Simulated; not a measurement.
# LiNbO3: the cost of one run

Computed with an electronic-structure code (DFT PBE, scalar-relativistic, plane waves, PAW, unless a step's input says otherwise).

## Step 1: The starting structure

It takes space group R-3 (No. 148, trigonal). The conventional cell has a = 5.212 Å, b = 5.212 Å, c = 14.356 Å, α = 90.00°, β = 90.00°, γ = 120.00°. Li (site symmetry 3) is surrounded by 3 O at 2.01 Å. Nb (site symmetry 3) has 6 O at 1.92 to 2.06 Å in its first shell of neighbours. O (site symmetry 1) has 2 Nb at 1.92 to 2.06 Å and 1 Li at 2.01 Å in its first shell of neighbours.

Structure file:

```cif
data_structure
_symmetry_space_group_name_H-M 'P 1'
_symmetry_Int_Tables_number 1
_cell_length_a 7.6889
_cell_length_b 7.6889
_cell_length_c 7.6889
_cell_angle_alpha 85.353
_cell_angle_beta 85.353
_cell_angle_gamma 85.353
_cell_volume 450.31
loop_
_atom_site_label
_atom_site_type_symbol
_atom_site_fract_x
_atom_site_fract_y
_atom_site_fract_z
_atom_site_occupancy
Li1 Li 0.37900 0.37900 0.37900 1
Li2 Li 0.87900 0.87900 0.37900 1
Li3 Li 0.87900 0.37900 0.87900 1
Li4 Li 0.37900 0.87900 0.87900 1
Li5 Li 0.62100 0.12100 0.12100 1
Li6 Li 0.12100 0.62100 0.12100 1
Li7 Li 0.12100 0.12100 0.62100 1
Li8 Li 0.62100 0.62100 0.62100 1
Nb1 Nb 0.14570 0.14570 0.14570 1
Nb2 Nb 0.64570 0.64570 0.14570 1
Nb3 Nb 0.64570 0.14570 0.64570 1
Nb4 Nb 0.14570 0.64570 0.64570 1
Nb5 Nb 0.85430 0.35430 0.35430 1
Nb6 Nb 0.35430 0.85430 0.35430 1
Nb7 Nb 0.35430 0.35430 0.85430 1
Nb8 Nb 0.85430 0.85430 0.85430 1
O1 O 0.08400 0.38550 0.24450 1
O2 O 0.58400 0.88550 0.24450 1
O3 O 0.58400 0.38550 0.74450 1
O4 O 0.08400 0.88550 0.74450 1
O5 O 0.24450 0.08400 0.38550 1
O6 O 0.74450 0.58400 0.38550 1
O7 O 0.74450 0.08400 0.88550 1
O8 O 0.24450 0.58400 0.88550 1
O9 O 0.38550 0.24450 0.08400 1
O10 O 0.88550 0.74450 0.08400 1
O11 O 0.88550 0.24450 0.58400 1
O12 O 0.38550 0.74450 0.58400 1
O13 O 0.91600 0.11450 0.25550 1
O14 O 0.41600 0.61450 0.25550 1
O15 O 0.41600 0.11450 0.75550 1
O16 O 0.91600 0.61450 0.75550 1
O17 O 0.75550 0.41600 0.11450 1
O18 O 0.25550 0.91600 0.11450 1
O19 O 0.25550 0.41600 0.61450 1
O20 O 0.75550 0.91600 0.61450 1
O21 O 0.61450 0.25550 0.41600 1
O22 O 0.11450 0.75550 0.41600 1
O23 O 0.11450 0.25550 0.91600 1
O24 O 0.61450 0.75550 0.91600 1
```

The runs take a perfect supercell of 40 atoms; the defect goes to fractional position (0.379, 0.379, 0.379).

## Step 2: The perfect supercell

Contents of input.yaml:

```yaml
crystal:
  lattice:
    - [-5.212, -3.00915, 4.785333]
    - [5.212, -3.00915, 4.785333]
    - [0.0, 6.018299, 4.785333]
  atoms:
    - { symbol: Li, position: [0.379, 0.379, 0.379] }
    - { symbol: Li, position: [0.879, 0.879, 0.379] }
    - { symbol: Li, position: [0.879, 0.379, 0.879] }
    - { symbol: Li, position: [0.379, 0.879, 0.879] }
    - { symbol: Li, position: [0.621, 0.121, 0.121] }
    - { symbol: Li, position: [0.121, 0.621, 0.121] }
    - { symbol: Li, position: [0.121, 0.121, 0.621] }
    - { symbol: Li, position: [0.621, 0.621, 0.621] }
    - { symbol: Nb, position: [0.1457, 0.1457, 0.1457] }
    - { symbol: Nb, position: [0.6457, 0.6457, 0.1457] }
    - { symbol: Nb, position: [0.6457, 0.1457, 0.6457] }
    - { symbol: Nb, position: [0.1457, 0.6457, 0.6457] }
    - { symbol: Nb, position: [0.8543, 0.3543, 0.3543] }
    - { symbol: Nb, position: [0.3543, 0.8543, 0.3543] }
    - { symbol: Nb, position: [0.3543, 0.3543, 0.8543] }
    - { symbol: Nb, position: [0.8543, 0.8543, 0.8543] }
    - { symbol: O, position: [0.084, 0.3855, 0.2445] }
    - { symbol: O, position: [0.584, 0.8855, 0.2445] }
    - { symbol: O, position: [0.584, 0.3855, 0.7445] }
    - { symbol: O, position: [0.084, 0.8855, 0.7445] }
    - { symbol: O, position: [0.2445, 0.084, 0.3855] }
    - { symbol: O, position: [0.7445, 0.584, 0.3855] }
    - { symbol: O, position: [0.7445, 0.084, 0.8855] }
    - { symbol: O, position: [0.2445, 0.584, 0.8855] }
    - { symbol: O, position: [0.3855, 0.2445, 0.084] }
    - { symbol: O, position: [0.8855, 0.7445, 0.084] }
    - { symbol: O, position: [0.8855, 0.2445, 0.584] }
    - { symbol: O, position: [0.3855, 0.7445, 0.584] }
    - { symbol: O, position: [0.916, 0.1145, 0.2555] }
    - { symbol: O, position: [0.416, 0.6145, 0.2555] }
    - { symbol: O, position: [0.416, 0.1145, 0.7555] }
    - { symbol: O, position: [0.916, 0.6145, 0.7555] }
    - { symbol: O, position: [0.7555, 0.416, 0.1145] }
    - { symbol: O, position: [0.2555, 0.916, 0.1145] }
    - { symbol: O, position: [0.2555, 0.416, 0.6145] }
    - { symbol: O, position: [0.7555, 0.916, 0.6145] }
    - { symbol: O, position: [0.6145, 0.2555, 0.416] }
    - { symbol: O, position: [0.1145, 0.7555, 0.416] }
    - { symbol: O, position: [0.1145, 0.2555, 0.916] }
    - { symbol: O, position: [0.6145, 0.7555, 0.916] }
basis:
  ecutwfc: 420
  fft_grid_basis: typed
kpoints:
  mp_grid: { grid: [3, 3, 3] }
hamiltonian:
  xc: pbe
  pseudopotentials: { kind: paw }
scf:
  occupations: { method: gaussian, width: 0.05 }
output:
  forces: true
  stress: false
  eigenvalues: true
  bader: false
  write_density: true
  volumetric_format: npy
```

Launch:

```console
> dft run input.yaml --threads 4 --pin off --max-ram 10240MiB --backend cpu --events-out ev --progress --plain --runs-dir out
```

What time and memory should one allow on 4 threads of Arm Neoverse V1, shared host?

About 8.8 s, with a peak of 1.9 GiB.
